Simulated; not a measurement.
# GaAs: field gradients as cell or settings change

Aim: follow the field gradients at the nuclei of GaAs through further changes. The cell is a structure deposited in the COD. Its positions were relaxed in an earlier run. Planned: z stretched by -3 %, ions relaxed; z stretched by -2 %, ions relaxed; z stretched by -1 %, ions relaxed; z stretched by +1 %, ions relaxed.

Program: an electronic-structure code. Level of theory: DFT, PBE, plane-wave PAW, default files, scalar-relativistic, frozen cores. These are calculated values, not measurements.

### Step 1. The structure to begin with

It takes space group F-43m (No. 216, cubic). Conventional cell: a = 5.654 Å, b = 5.654 Å, c = 5.654 Å, α = 90.00°, β = 90.00°, γ = 90.00°. Around Ga (site symmetry -43m) lie 4 As at 2.45 Å. Around As (site symmetry -43m) lie 4 Ga at 2.45 Å.

Coordinates:

```xyz
2
Lattice="0.0000 2.8268 2.8268 2.8268 0.0000 2.8268 2.8268 2.8268 0.0000" Properties=species:S:1:pos:R:3 pbc="T T T"
Ga    0.0000    0.0000    0.0000
As    1.4134    1.4134    1.4134
```

The earlier run gave: gap on the mesh 0.52 eV, largest force 0.000 eV/Å, pressure 3.3 GPa.

Site by site (atoms counted from 1):

| site | atoms | first shell | V_zz (10²¹ V/m²) | η | C_Q (MHz) |
| --- | --- | --- | --- | --- | --- |
| Ga | 1 | 4 As at 2.45 Å | 0.00 | – | 0 (⁷¹Ga) |
| As | 2 | 4 Ga at 2.45 Å | 0.00 | – | 0 (⁷⁵As) |

C_Q = eQV_zz/h, which is 24.18 MHz for Q = 1 b and V_zz = 10²¹ V/m²; η = (V_xx − V_yy)/V_zz. Quadrupole moments are those of Pyykkö's year-2017 table.

### Step 2. Z stretched by -3 %, ions relaxed

Contents of input.yaml:

```yaml
crystal:
  lattice:
    - [0.0, 2.82685, 2.7420445]
    - [2.82685, 0.0, 2.7420445]
    - [2.82685, 2.82685, 0.0]
  atoms:
    - { symbol: Ga, position: [0.0, 0.0, 0.0] }
    - { symbol: As, position: [0.25, 0.25, 0.25] }
kpoints:
  mp_grid: { grid: [13, 13, 13] }
scf:
  occupations: { method: fermi_dirac, width: 0.02 }
hamiltonian:
  xc: pbe
  pseudopotentials: { kind: paw, frozen_core: stored }
output:
  forces: true
  stress: true
  populations: true
  efg: { quadrupole_moments_barn: { Ga: 0.107, As: 0.311 } }
relax:
  f_tol: 0.02
  max_steps: 60
```

The run is started by

```
$ dft run input.yaml --threads 1 --pin off --max-ram 3072MiB --backend cpu --events-out ev --progress --plain --runs-dir out
```

Output:

```text
Warning: output.stress: scf.convergence.dr2_threshold = 1e-7 eV (the SCF's general default) is looser than the 2e-10 eV advised for a printed stress (1e-10 eV for each atom of the cell: 2). What an SCF threshold leaves in a stress goes as its square root, and in the free energy as the threshold itself, and one threshold admits the most on a small cell: of the crystals measured, under no hybrid functional and no lock of the moments, on runs that ended without the residual-converged pass, on stresses that held no estimate of that error, the worst erred by over 100 MPa in a component at 1e-7 eV an atom and by under 5 at 1e-10. Every solve of this run answers to scf.convergence.dr2_threshold, and the tensor of one is reported: a single SCF on the reported geometry and on this run's grids (its basis.xc_grid and basis.ecutrho_ratio typed), with scf.convergence.dr2_threshold at 2e-10 eV or tighter, prints it and tightens no other solve. Else set scf.convergence.dr2_threshold to 2e-10 eV or tighter. The threshold is an SCF's pass mark: one that does not reach it within its budget of iterations ends unconverged, or closes short of it on a stop that the run arms, and scf.convergence.dr2_threshold's page says what that costs each kind of run
Warning: RAYON_NUM_THREADS=1 ignored (pool sized by the plan → 1); use --threads N
Engine: dft, x86_64-unknown-linux-gnu
Pseudopotentials: kind: paw
Pseudopotential: Ga, paw, valence charge 13, recommended cutoff 420 eV (normal), Ga.paw
Pseudopotential: As, paw, valence charge 15, recommended cutoff 420 eV (normal), As.paw
Functional definition: PBE
  parameter kappa = 0.804
  parameter beta = 0.06672455060314922
  exchange = pbe_x(kappa = kappa, mu = beta*pi^2/3)
  correlation = pbe_c(beta = beta)
Crystal: 2 atoms, lattice volume = 43.824 Å³
Basis set: ecut = 420 eV, 877 PW (Γ), exchange–correlation on 54×54×54 points (8 copies of the dense FFT grid, shifted against one another)
Bands: 18, of which v1, the nominal top of the filled ones, is band 14 counted from 1 (13 counted from 0)
Symmetry: 8 space group operations
Space group: I-4m2 (ITA 119), of the structure as read, at distance tolerance 3.5e-5 Å
k-points: 196 of 2197 (time reversal used)
Non-local potential: Ga, projectors of the file, l = 0: 2, l = 1: 2, l = 2: 3, l = 3: 1
Non-local potential: As, projectors of the file, l = 0: 2, l = 1: 2, l = 2: 3, l = 3: 1
PAW form: soft (Blöchl's): semilocal exchange-correlation on the pseudo side does not see the compensation charge
PAW one-centre angular grid: Ga, 590 points (default); XC on 64 Gauss nodes
PAW one-centre angular grid: As, 590 points (default); XC on 64 Gauss nodes
Initial density: superposition of atomic densities (neutral atoms: chi_scale 0, normalization atom), corrected by the library's trained network
Initial wavefunctions: pseudopotential atomic-orbital guess
Functional: x = pbe(κ = 0.804, μ = 0.2195149727645171), c = pbe(β = 0.06672455060314922)
SCF iter   1: F=—  HF=-8639.797011 eV  |F-HF|=—  |Δ(HF+E_count)|=         —  Δρ=1.81e-3  dr2=2.35e-3  ethr=1.77e-3  ⟨swp⟩=6.0  Hψ=16737  notcnv=0
preconditioner: auto → none  [insulator: Δε(μ)=0.619 eV  Ē_g=15.634 eV  σ=0.020 eV  W_gap=1.00  n_scr=14 (ndim 8)  ℏωp=23.8 eV  f_vac=0.077  D(μ)=0.00/eV (n_scr^D=0)  ε∞_Penn≈3.3]
SCF iter   2: F=—  HF=-8639.796080 eV  |F-HF|=—  |Δ(HF+E_count)|=   9.32e-4  Δρ=9.27e-4  dr2=2.92e-4  ethr=8.38e-6  ⟨swp⟩=2.0  Hψ=7644  notcnv=0
SCF iter   3: F=—  HF=-8639.795992 eV  |F-HF|=—  |Δ(HF+E_count)|=   8.81e-5  Δρ=2.63e-4  dr2=3.35e-5  ethr=1.04e-6  ⟨swp⟩=2.0  Hψ=5696  notcnv=0
SCF iter   4: F=—  HF=-8639.796009 eV  |F-HF|=—  |Δ(HF+E_count)|=   1.69e-5  Δρ=1.32e-4  dr2=8.91e-6  ethr=1.20e-7  ⟨swp⟩=3.0  Hψ=5438  notcnv=0
SCF iter   5: F=—  HF=-8639.796016 eV  |F-HF|=—  |Δ(HF+E_count)|=   7.01e-6  Δρ=3.12e-5  dr2=4.75e-7  ethr=3.18e-8  ⟨swp⟩=2.0  Hψ=4312  notcnv=0
SCF iter   6: F=-8639.796016 eV  HF=-8639.796016 eV  |F-HF|=6.68e-9  |Δ(HF+E_count)|=   4.18e-7  Δρ=4.07e-6  dr2=1.02e-8  ethr=3.57e-10  ⟨swp⟩=4.2  Hψ=12558  notcnv=0
SCF 1 converged in 6 iterations: F = -8639.796016 eV  dr2 = 1.02e-8
relax step   1: F+E_penalty+E_count = -8639.79601599 eV  Δ(F+E_penalty+E_count) = +0.000e0 eV  max|allowed force component| = 6.072e-17 eV/Å  Δτ_max = 0.0000 Å  (6 SCF iters, accepted)
NSCF: frozen V_eff on 196 k-points
the band table was solved once a step of the walk had ended and its energy, with any forces and stress, was formed, with the checks that follow a solve (18129 applications of the Hamiltonian). They found nothing against the state; the energy, forces and stress were not computed again (output.eigenvalues in the input reference)
SCF converged after 6 iterations
Free energy (F): -8639.796016 eV
Harris-Foulkes:  -8639.796016 eV  (|F-HF|=6.68e-9)
Internal energy: -8639.796016 eV  (E = F + TS)
E sigma→0 (E₀):  -8639.796016 eV
Fermi energy:    9.030224 eV
--- Per-component energies (eV) ---
  E_band       = -301.926609
  E_kinetic    = 220.334770
  E_local      = -3870.077192  (includes V_loc(G=0)·N_el)
  E_nonlocal   = -245.864822
  E_hartree    = 1955.471731
  E_xc         = -148.965737
  E_vxc        = -138.157700  (∫ρ·V_xc dr)
  E_paw        = -3824.044051  (= ΣΔE_a)
  E_vpaw       = -179.106293  (= ΣTr[D̂ρ^β])
  E_aug_tail   = -0.000104  (compensation charges beyond the density's cutoff)
  E_ewald      = -2726.650610
  E_smearing   = -0.000000  (= −TS)
  E_closure    = 0.000000  (closes the sum)
  Σ components = -8639.796016   (vs F -8639.796016, Δ=0.00e0)
--- Forces (eV/Å), atoms counted from 1 ---
  atom   1  Ga     0.00000000     0.00000000     0.00000000
  atom   2  As    -0.00000000     0.00000000    -0.00000000
  max |Σ_I F_I| component: 1.01e-16 eV/Å
--- Stress (GPa, compression-positive) ---
        5.190602      -0.000000       0.000000
       -0.000000       5.190602       0.000000
        0.000000       0.000000       6.871837
  P = ⅓ Tr σ = 5.7510 GPa (57.510 kbar)
--- PAW observables at the nuclei: V_zz in 10²¹ V/m², potentials from the cell's mean, atoms counted from 1 ---
  atom   1  Ga V_zz =    +0.523664   η = 0.0000   by run symmetry: allowed   C_q = +1.3548 MHz
            electrostatic potential = -4131.210349 V   contact ρ = none
  atom   2  As V_zz =    -0.725233   η = 0.0000   by run symmetry: allowed   C_q = -5.4537 MHz
            electrostatic potential = -4514.985075 V   contact ρ = none
--- Band table (eV; the first three rows and the last of 196) ---
  k-point 0: bands = ["-26.5723", "-26.5693", "-26.5693", "-26.5612", "-26.5576", "-6.2356", "-6.2356", "-6.2280", "-6.1490", "-6.1443", "-4.3454", "8.5464", "8.5464", "8.7165", "9.3438", "12.3037", "12.3844", "12.3844"]
  k-point 1: bands = ["-26.5723", "-26.5693", "-26.5693", "-26.5612", "-26.5576", "-6.2406", "-6.2340", "-6.2280", "-6.1491", "-6.1444", "-4.2721", "7.5362", "8.4387", "8.5659", "10.0739", "12.4188", "12.5333", "12.5619"]
  k-point 2: bands = ["-26.5722", "-26.5692", "-26.5691", "-26.5611", "-26.5576", "-6.2568", "-6.2298", "-6.2246", "-6.1494", "-6.1443", "-4.0580", "6.1172", "8.1782", "8.3298", "10.3721", "12.8148", "12.8709", "13.2441"]
  k-point 195: bands = ["-26.5732", "-26.5672", "-26.5671", "-26.5600", "-26.5583", "-6.3586", "-6.1835", "-6.1799", "-6.1771", "-6.1297", "-1.6274", "1.7938", "5.4636", "5.7269", "9.9945", "10.4004", "18.5550", "18.6675"]
--- Relaxed structure (1 steps of the walk, 1 accepted, 0 SCFs on fresh bases) ---
  F+E_penalty+E_count = -8639.79601599 eV   max|allowed force component| = 6.072e-17 eV/Å
  atoms:
    - { symbol: Ga, position: [0.0, 0.0, 0.0] }
    - { symbol: As, position: [0.25, 0.25, 0.25] }
--- Löwdin populations: 2 sites ---
  site symbol       q [e]
     0     Ga     12.9500
     1     As     15.0081
  spilling = 0.001498 (of n_electrons = 28.000000)
```

Run time: 56 s. Hardware: 1 thread of Intel Xeon at 2.50GHz (Skylake/Cascade Lake), shared host; peak memory 0.5 GiB.

No atom moved: the forces were under the tolerance from the start.

The run ends with gap on the mesh 0.63 eV, largest force 0.000 eV/Å, pressure 5.8 GPa.

The printed gradients, by site:

| site | atoms | first shell | V_zz (10²¹ V/m²) | η | C_Q (MHz) |
| --- | --- | --- | --- | --- | --- |
| Ga | 1 | 4 As at 2.42 Å | 0.52 | 0.00 | 1.35 (⁷¹Ga) |
| As | 2 | 4 Ga at 2.42 Å | -0.73 | 0.00 | -5.45 (⁷⁵As) |

Direction of the V_zz axis (Cartesian unit vector):

| site | atom | x | y | z |
| --- | --- | --- | --- | --- |
| Ga | 1 | 0.00 | 0.00 | 1.00 |
| As | 2 | 0.00 | 0.00 | 1.00 |

### Step 3. Z stretched by -2 %, ions relaxed

input.yaml: that of step 2 with these lines changed.

```diff
@@ -2,4 +2,4 @@
   lattice:
-    - [0.0, 2.82685, 2.7420445]
-    - [2.82685, 0.0, 2.7420445]
+    - [0.0, 2.82685, 2.770313]
+    - [2.82685, 0.0, 2.770313]
     - [2.82685, 2.82685, 0.0]
@@ -20,2 +20,6 @@
   efg: { quadrupole_moments_barn: { Ga: 0.107, As: 0.311 } }
+  write_density: true
+  write_potential: true
+  elf: true
+  volumetric_format: npy
 relax:
```

The run is started by

```
$ dft run input.yaml --threads 1 --pin off --max-ram 3072MiB --backend cpu --events-out ev --progress --plain --runs-dir out
```

Output, cut to the lines that bear on the results:

```text
Warning: output.stress: scf.convergence.dr2_threshold = 1e-7 eV (the SCF's general default) is looser than the 2e-10 eV advised for a printed stress (1e-10 eV for each atom of the cell: 2). What an SCF threshold leaves in a stress goes as its square root, and in the free energy as the [...]
Warning: RAYON_NUM_THREADS=1 ignored (pool sized by the plan → 1); use --threads N
[...]
[... 4 set-up lines as earlier in the session ...]
[...]
Crystal: 2 atoms, lattice volume = 44.276 Å³
Basis set: ecut = 420 eV, 877 PW (Γ), exchange–correlation on 54×54×54 points (8 copies of the dense FFT grid, shifted against one another)
Bands: 18, of which v1, the nominal top of the filled ones, is band 14 counted from 1 (13 counted from 0)
[... 2 set-up lines as earlier in the session ...]
[...]
        0.000000       0.000000       5.653214
  P = ⅓ Tr σ = 4.8925 GPa (48.925 kbar)
--- PAW observables at the nuclei: V_zz in 10²¹ V/m², potentials from the cell's mean, atoms counted from 1 ---
  atom   1  Ga V_zz =    +0.346118   η = 0.0000   by run symmetry: allowed   C_q = +0.8955 MHz
            electrostatic potential = -4131.064260 V   contact ρ = none
  atom   2  As V_zz =    -0.487196   η = 0.0000   by run symmetry: allowed   C_q = -3.6637 MHz
            electrostatic potential = -4514.833904 V   contact ρ = none
--- Band table (eV; the first three rows and the last of 196) ---
  k-point 0: bands = ["-26.7024", "-26.7005", "-26.7005", "-26.6918", "-26.6894", "-6.3582", "-6.3582", "-6.3532", "-6.2741", "-6.2710", "-4.4138", "8.4219", "8.4219", "8.5357", "9.1258", "12.1726", "12.2263", "12.2263"]
[...]
--- Relaxed structure (1 steps of the walk, 1 accepted, 0 SCFs on fresh bases) ---
  F+E_penalty+E_count = -8639.81366654 eV   max|allowed force component| = 6.158e-17 eV/Å
  atoms:
    - { symbol: Ga, position: [0.0, 0.0, 0.0] }
    - { symbol: As, position: [0.25, 0.25, 0.25] }
--- Löwdin populations: 2 sites ---
  site symbol       q [e]
     0     Ga     12.9493
     1     As     15.0090
  spilling = 0.001489 (of n_electrons = 28.000000)
```

Wall time 65 s (1 thread of Intel Xeon at 2.50GHz (Skylake/Cascade Lake), shared host); peak memory 0.51 GiB.

No atom moved: the forces were under the tolerance from the start.

At the end: gap on the mesh 0.59 eV, largest force 0.000 eV/Å, pressure 4.9 GPa.

Beside the values of step 2 (V_zz in 10²¹ V/m²):

| site | atoms | V_zz, step 2 | V_zz, step 3 | η, step 2 | η, step 3 |
| --- | --- | --- | --- | --- | --- |
| Ga | 1 | 0.52 | 0.35 | 0.00 | 0.00 |
| As | 2 | -0.73 | -0.49 | 0.00 | 0.00 |

The sizes of the gradients above 0.15 moved by 34 % at Ga (0.52 to 0.35). With rigid cores the core electrons don't respond to the crystal's field.

The maps below are laid out on this run's own conventional cell (a, b, c = 3.998, 3.998, 5.541 Å).

Density in a lattice plane of the grid's cell (edges 4.00 and 5.54 Å, at 0.000 of the third edge), which holds Ga and As.

Ten even steps from ' ' (0.02 e/Å³) to '@' (52.31 e/Å³):
```
==::                              ::
                                    
                                    
              ..::--::..            
              ..==**==..            
              ..::--::..            
                                    
                                    
                                    
                                    
                                    
                                    
                                    
                                    
                                    
                                    
                                    
                                    
==::                              ::
@@++..                          ..++
```
Columns run along the first of these edges and rows up along the second, over one cell in 18 and 20 even steps from the bottom left corner. Atoms in the plane (fractional): Ga at (0.00, 0.00), As at (0.50, 0.75).

ELF in the same plane.

Values, 12 rows by 8 columns:
```
0.07 0.20 0.56 0.72 0.64 0.72 0.56 0.20
0.25 0.39 0.77 0.59 0.32 0.59 0.77 0.39
0.26 0.51 0.68 0.37 0.30 0.37 0.68 0.51
0.09 0.30 0.58 0.54 0.32 0.54 0.58 0.30
0.02 0.11 0.44 0.61 0.64 0.61 0.44 0.11
0.01 0.03 0.15 0.42 0.54 0.42 0.15 0.03
0.02 0.02 0.03 0.10 0.15 0.10 0.03 0.02
0.09 0.06 0.03 0.02 0.02 0.02 0.03 0.06
0.26 0.21 0.09 0.02 0.01 0.02 0.09 0.21
0.25 0.25 0.21 0.07 0.02 0.07 0.21 0.25
0.07 0.20 0.24 0.21 0.15 0.21 0.24 0.20
0.49 0.09 0.30 0.54 0.54 0.54 0.30 0.09
```
Columns run along the first of these edges and rows up along the second, over one cell in 8 and 12 even steps from the bottom left corner. Atoms in the plane (fractional): Ga at (0.00, 0.00), As at (0.50, 0.75).

Both are smooth fields of the valence electrons: close to the nuclei they are not physical.

Maxima of ELF outside the ion cores: 0.77 on the As–Ga line, 1.1 Å from As.

(Continued in part 2 of 2.)
